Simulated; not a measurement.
**NiRh: the effect of functional**

Crystal: NiRh.

```
Rh Ni
1.0
     1.29637    0.74846    4.05614
    -1.29637    0.74846    4.05614
     0.00000   -1.49692    4.05614
Rh Ni
1 1
Direct
  0.50000 0.50000 0.50000
  0.00000 0.00000 0.00000
```

The cell comes from a database or a generator and needn't be the stable form of this composition.

The cell isn't the ideal one: volume scaled by 0.96.

Alike in all runs:

```yaml
Program: an electronic-structure code
Task: single point
Potentials_or_basis: built-in PAW
k_mesh: 12 × 12 × 12
Occupations: fermi-dirac, width 0.05 eV
Spin: collinear spin, ferromagnetic start
Starting_moments: "[0.6, 1.0] μB"
```

| functional | cutoff | pressure (GPa) | moment (μB) |
| --- | --- | --- | --- |
| LDA | 420 eV (not typed: the program's choice for these potentials) | 0.1 | 0.00 |
| PBEsol | 420 eV (not typed: the program's choice for these potentials) | 7.3 | 0.00 |
| r2SCAN | 500 eV (not typed: the program's choice for these potentials) | ? | ? |

What does the run with functional r2SCAN give?

Pressure 15.3 GPa; moment 1.59 μB.

Caveats: the PAW data sets come from PBE, with cores solved anew for the run's functional, which leaves a small shift of forces and pressure; the starting moments weren't kept (some runs); the magnetic or orbital state may not be the lowest (some runs).

Wall time of the runs with 2 atoms in the input: LDA single point, 43 s on one thread of Intel Xeon at 2.3 GHz; PBEsol single point, 74 s on one thread of Intel Xeon at 2.3 GHz; r2SCAN single point, 74 s on 2 threads of Intel Xeon at 2.5 GHz (Skylake/Cascade Lake). Each time covers all that its run computed. The hosts were shared, and the program was a development build.
